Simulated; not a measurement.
# MgSe: how the settings move a relaxation

Aim: see which settings change the result for MgSe, by how much, and at what cost.

Method: reference: DFT, r2SCAN, PAW with the program's default frozen-core files, scalar-relativistic; relaxation of cell and atoms.

1 further run of the same task is left out (it didn't finish).

## 1. Starting point

The structure is cubic, space group F-43m (No. 216). The conventional cell has a = 5.938 Å, b = 5.938 Å, c = 5.938 Å, α = 90.00°, β = 90.00°, γ = 90.00°. Mg (site symmetry -43m) has 4 Se at 2.57 Å as nearest neighbours. Se (site symmetry -43m) is surrounded by 4 Mg at 2.57 Å.

As a file:

```cif
data_structure
_symmetry_space_group_name_H-M 'F-43m'
_symmetry_Int_Tables_number 216
_cell_length_a 5.9379
_cell_length_b 5.9379
_cell_length_c 5.9379
_cell_angle_alpha 90.000
_cell_angle_beta 90.000
_cell_angle_gamma 90.000
_cell_volume 209.36
loop_
_atom_site_label
_atom_site_type_symbol
_atom_site_symmetry_multiplicity
_atom_site_Wyckoff_symbol
_atom_site_fract_x
_atom_site_fract_y
_atom_site_fract_z
_atom_site_occupancy
Mg1 Mg 4 a 0.00000 0.00000 0.00000 1
Se1 Se 4 d 0.25000 0.25000 0.75000 1
```

## 2. The reference run

Input file input.yaml:

```yaml
crystal:
  lattice:
    - [0.0, 2.9689276942, 2.9689276942]
    - [2.9689276942, 0.0, 2.9689276942]
    - [2.9689276942, 2.9689276942, 0.0]
  atoms:
    - { symbol: Mg, position: [0.0, 0.0, 0.0] }
    - { symbol: Se, position: [0.25, 0.25, 0.25] }
kpoints:
  mp_grid: { grid: [12, 12, 12] }
scf:
  occupations: { method: fermi_dirac, width: 0.1 }
hamiltonian:
  xc: r2scan
  pseudopotentials: { kind: paw }
relax:
  f_tol: 0.002
  max_steps: 80
  cell: {}
output:
  forces: true
  stress: true
```

Started as:

```sh
> dft run input.yaml --threads 1 --pin off --max-ram 3072MiB --backend cpu --events-out ev --progress --plain --runs-dir out
```

## 3. A further run, with the input changed

input.yaml: that of step 2 with these lines changed.

```diff
@@ -9,5 +9,5 @@
 kpoints:
-  mp_grid: { grid: [12, 12, 12] }
+  mp_grid: { grid: [8, 8, 8] }
 scf:
-  occupations: { method: fermi_dirac, width: 0.1 }
+  occupations: { method: fixed }
 hamiltonian:
@@ -16,5 +16,6 @@
 relax:
-  f_tol: 0.002
+  f_tol: 0.1
   max_steps: 80
   cell: {}
+  max_displacement: 0.05
 output:
@@ -22 +23,5 @@
   stress: true
+  write_density: true
+  write_potential: true
+  elf: true
+  volumetric_format: npy
```

(Steps that only read results are left out.)

What does the calculation give? Wanted: for each run, ending; energy change; pressure; gap; force.

**Answer**, as computed:

| run | ending | energy change | pressure (GPa) | gap (eV) | force (eV/Å) | cycles | time |
| --- | --- | --- | --- | --- | --- | --- | --- |
| reference | converged | 0 | 0.0 | 3.34 | 0.00 | 14 | 31 s |
| 1: mp_grid.grid [8, 8, 8], occupations.method fixed, f_tol 0.1, max_displacement 0.05 | converged | 0.0 meV/atom (σ→0) | 0.0 | 3.34 | 0.00 | 14 | 19 s |

Times don't compare one to one where runs were asked for different outputs or read a saved state (see the inputs); cycles may leave out searches for a lower state.

Changing the k-point mesh, smearing, convergence setting and walk settings leaves the energy as it was (0.0 meV/atom).

These are semilocal Kohn-Sham gaps, which aren't the measured quantity. Such gaps usually fall short of the measured ones.

Time and hardware: of two timed runs behind this (inputs of 2 atoms), the shorter took 19 s of wall time and the longer 31 s, on one thread of AMD EPYC 7R43 (Zen 3). For example: r2SCAN relaxation, 31 s. The hosts were shared, and the program was a development build.
